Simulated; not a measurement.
**KI (Cmcm): equation of state with a fit from a Python script**

Wanted for KI (Cmcm): an equation of state with a fit.

Computed with an electronic-structure code through its Python package. Level of theory: DFT r2SCAN, plane waves, PAW.

## Step 1: Starting point

It takes space group Cmcm (No. 63, orthorhombic). Conventional cell: a = 5.025 Å, b = 8.510 Å, c = 8.677 Å, α = 90.00°, β = 90.00°, γ = 90.00°. K (site symmetry 2/m) has 6 I at 3.59 to 3.62 Å as nearest neighbours. I (site symmetry m2m) is surrounded by 6 K at 3.59 to 3.62 Å.

No structure file is read: the coordinates are typed or built in the script.

## Step 2: The code

Contents of eos_ki.py:

```python
# -*- coding: utf-8 -*-
'''Equation of state of KI.'''

import logging
import sys

import dft as az
import numpy as np
from pymatgen.analysis.eos import EOS

logging.basicConfig(stream=sys.stdout, format='%(levelname)s:%(name)s:%(message)s')
logger = logging.getLogger('calc')
logger.setLevel(logging.INFO)

VECTORS = np.array([
    [2.51266, -4.255227, 0.0],
    [2.51266, 4.255227, 0.0],
    [0.0, 0.0, 8.676589],
])
SITES = [
    ('K', [0.5, 0.5, 0.5]),
    ('K', [0.5, 0.5, 0.0]),
    ('I', [0.84023, 0.15977, 0.25]),
    ('I', [0.15977, 0.84023, 0.75]),
]


def make_crystal(cell):
    crystal = az.Crystal(lattice=az.Lattice.of(cell))
    for symbol, position in SITES:
        crystal = crystal.atom(symbol, position)
    return crystal


def main():
    # scale the volume, keep shape and fractions
    volumes, energies = [], []
    for scale in np.linspace(0.88, 1.12, 7):
        cell = VECTORS * scale ** (1 / 3)
        calc = (
            make_crystal(cell).calculation()
            .occupations('Gaussian', width=10 * az.meV)
            .scf(lower_state_search='light')
            .functional('r2scan')
            .basis(12 * az.Ha)
            .kpoints(4, 4, 2)
        )
        r = calc.run().report
        volumes.append(abs(np.linalg.det(cell)) / len(SITES))
        energies.append(r['free_energy_ev'] / len(SITES))
        logger.info(f'V = {volumes[-1]:8.4f} A^3/atom  F = {energies[-1]:.5f} eV/atom')

    for form in ['pourier_tarantola', 'vinet', 'birch_murnaghan']:
        fit = EOS(eos_name=form).fit(volumes, energies)
        logger.info(f'{form:18s} V0 {fit.v0:8.4f} A^3/atom  B0 {fit.b0_GPa:7.1f} GPa  B1 {fit.b1:5.2f}')


if __name__ == '__main__':
    main()
```

## Step 3: The calls as engine input

The package turns the script's settings into the engine's input (first run):

```yaml
crystal:
  lattice:
    - [2.407841803609475, -4.0777158288219395, 0.0]
    - [2.407841803609475, 4.0777158288219395, 0.0]
    - [0.0, 0.0, 8.314636165234505]
  atoms:
    - { symbol: K, position: [0.5, 0.5, 0.5] }
    - { symbol: K, position: [0.5, 0.5, 0.0] }
    - { symbol: I, position: [0.84023, 0.15977, 0.25] }
    - { symbol: I, position: [0.15977, 0.84023, 0.75] }
basis:
  ecutwfc: 326.536634951856
kpoints:
  mp_grid:
    grid: [4, 4, 2]
hamiltonian:
  xc: r2scan
scf:
  lower_state_search: light
  occupations:
    method: gaussian
    width: 0.01
```

## Step 4: Launch

Launch:

```sh
> python eos_ki.py
```

Log:

```text
DeckWarning: basis.ecutwfc = 326.536634951856 eV is below the records' recommended 500 eV, and the density's cutoff is lower with it unless basis.ecutrho_ratio is high enough to keep the records' density cutoff: compare with a run at a higher cutoff
INFO:calc:V =  40.8186 A^3/atom  F = -4536.91026 eV/atom
INFO:calc:V =  42.6740 A^3/atom  F = -4536.92216 eV/atom
INFO:calc:V =  44.5294 A^3/atom  F = -4536.92620 eV/atom
INFO:calc:V =  46.3848 A^3/atom  F = -4536.92413 eV/atom
INFO:calc:V =  48.2402 A^3/atom  F = -4536.91722 eV/atom
INFO:calc:V =  50.0956 A^3/atom  F = -4536.90658 eV/atom
INFO:calc:V =  51.9510 A^3/atom  F = -4536.89301 eV/atom
INFO:calc:pourier_tarantola  V0  44.7640 A^3/atom  B0    12.4 GPa  B1  4.72
INFO:calc:vinet              V0  44.7576 A^3/atom  B0    12.4 GPa  B1  4.85
INFO:calc:birch_murnaghan    V0  44.7544 A^3/atom  B0    12.3 GPa  B1  4.91
```

(Warnings from the package without file and line.)

Run time: 28 s. Hardware: 1 thread of AMD EPYC 7B13 (Zen 3), shared host; peak memory 0.7 GiB.

## Step 5: Inputs of later runs

The engine's inputs for some of the other runs:

Run 2, against run 1:

```diff
@@ -3,3 +3,3 @@
-    - [2.407841803609475, -4.0777158288219395, 0.0]
-    - [2.407841803609475, 4.0777158288219395, 0.0]
-    - [0.0, 0.0, 8.314636165234505]
+    - [2.4437850400870706, -4.138586233224784, 0.0]
+    - [2.4437850400870706, 4.138586233224784, 0.0]
+    - [0.0, 0.0, 8.438753511093438]
```

Run 3, against run 1:

```diff
@@ -3,3 +3,3 @@
-    - [2.407841803609475, -4.0777158288219395, 0.0]
-    - [2.407841803609475, 4.0777158288219395, 0.0]
-    - [0.0, 0.0, 8.314636165234505]
+    - [2.4787009722748796, -4.19771688256681, 0.0]
+    - [2.4787009722748796, 4.19771688256681, 0.0]
+    - [0.0, 0.0, 8.559323422321176]
```

Run 5, against run 1:

```diff
@@ -3,3 +3,3 @@
-    - [2.407841803609475, -4.0777158288219395, 0.0]
-    - [2.407841803609475, 4.0777158288219395, 0.0]
-    - [0.0, 0.0, 8.314636165234505]
+    - [2.5457251076028062, -4.311223250439521, 0.0]
+    - [2.5457251076028062, 4.311223250439521, 0.0]
+    - [0.0, 0.0, 8.790767738432708]
```

Lines on the test bed's own set-up are left out of the output.

A comment line of the script is reworded here; the code is as run.

## Step 6: Run by run

From the records of these 7 runs:

```
run  volume (Å³/atom)  energy from run 3 (meV/atom)  SCF cycles  CPU time (s)
  1            40.819                         15.94           6           3.6
  2            42.674                          4.04           6           3.2
  3            44.529                          0.00           6           3.7
  4            46.385                          2.08           6           3.7
  5            48.240                          8.98           6           3.6
  6            50.096                         19.62           6           3.8
  7            51.951                         33.19           6           4.1
```

## Step 7: Summary of results

| quantity | value |
| --- | --- |
| runs compared | 7 |
| range of energy | 33.19 meV/atom |
| lowest point, volume (Å³/atom) | 44.529 |

In words: Runs 1, 2, 3, 4, 5, 6, 7: each has a cutoff under the recommended one, so what rests on them isn't a property of the system. A third-order Birch-Murnaghan fit through the 7 points has its minimum at 44.75 Å³ an atom, 3.5 % below the typed cell, with a bulk modulus of 12 GPa and dB/dP = 4.9. From that minimum the energy rises by 16.0 meV an atom on the compressed side and 33.2 meV on the expanded side. What to keep in mind:
- The cutoff lies under the one recommended for these potentials.
- Shape and fractional positions are held along the curve, so the bulk modulus is an upper value where they are free to relax.
- Under the recommended cutoff a pressure can be off by several GPa, even in sign.
- This cell is a computed structure, which may not be the phase found in nature.
